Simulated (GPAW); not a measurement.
Runs of GPAW 26.7.0 on TaN. Symmetry: Fm-3m, No. 225, cubic system. Conventional cell: a = 4.358 Å, b = 4.358 Å, c = 4.358 Å, α = 90.00°, β = 90.00°, γ = 90.00°. Ta (site symmetry m-3m) is surrounded by 6 N at 2.18 Å. Around N (site symmetry m-3m) lie 6 Ta at 2.18 Å. 

| task | level | potentials or basis | U | band path | band points | data set | pressure (GPa) | V0 of scaled cells (Å³/atom) | B0 (GPa) |
| --- | --- | --- | --- | --- | --- | --- | --- | --- | --- |
| band structure | PBEsol+U | PAW data sets generated in the run's folder for this functional, pw | Ta d U = 3 eV | GXWKGLUWLK,UX | 60 | - | 12.3 | - | - |
| equation of state | PBE | PAW data sets generated in the run's folder for this functional, pw | - | - | - | - | - | 10.78 | 331 |
| band structure | PBEsol+U | PAW data sets generated in the run's folder for this functional, pw | Ta d U = 1 eV | GXWKGLUWLK,UX | 60 | - | 6.6 | - | - |
| band structure | PBEsol+U | PAW data sets generated in the run's folder for this functional, pw | Ta d U = 8 eV | GXWKGLUWLK,UX | 60 | - | 29.7 | - | - |
| band structure | PBEsol+U | PAW data sets generated in the run's folder for this functional, pw | Ta d U = 6 eV | GXWKGLUWLK,UX | 60 | - | 22.2 | - | - |
| equation of state | PBE | JTH PAW 2.0, PBE, pw | - | - | - | N jth, Ta jth | - | 10.79 | 339 |
| band structure | PBEsol+U | PAW data sets generated in the run's folder for this functional, pw | Ta d U = 4 eV | GXWKGLUWLK,UX | 60 | - | (a) | - | - |
| equation of state | PBE | GPAW PAW data sets (gpaw-data 1.2.1), pw | - | - | - | - | - | 10.78 | 331 |
| band structure | PBEsol+U | PAW data sets generated in the run's folder for this functional, pw | Ta d U = 2 eV | GXWKGLUWLK,UX | 60 | - | 9.4 | - | - |
| band structure | PBEsol+U | PAW data sets generated in the run's folder for this functional, pw | Ta d U = 5 eV | GXWKGLUWLK,UX | 60 | - | (b) | - | - |
| band structure | PBEsol | PAW data sets generated in the run's folder for this functional, pw | - | GXWKGLUWLK,UX | 60 | - | 4.0 | - | - |

Alike in all rows: no spin polarisation; cell as given; k mesh 10 × 10 × 10; cutoff (eV) 800; smearing fermi-dirac 0.05 eV.

Question: Estimate the missing entries.

Answer: (a) 15.4; (b) 18.7.

Caveats: U without spin polarisation on a metal has little footing (some runs); the pressure on the cell as given is tens of GPa (some runs); the program truncates these outside data sets (some runs).

Wall time of the runs with 2 atoms in the input: PBEsol band structure, 44 s on one thread of Arm Neoverse V1; PBEsol+U band structure (7 runs), 44 to 49 s each on one thread of Arm Neoverse V1; PBE equation of state (3 runs), 1.8 min each on one thread of Intel Xeon Platinum 8375C (Ice Lake). This isn't a like-for-like benchmark. The hosts were shared with other jobs, which can slow a run.
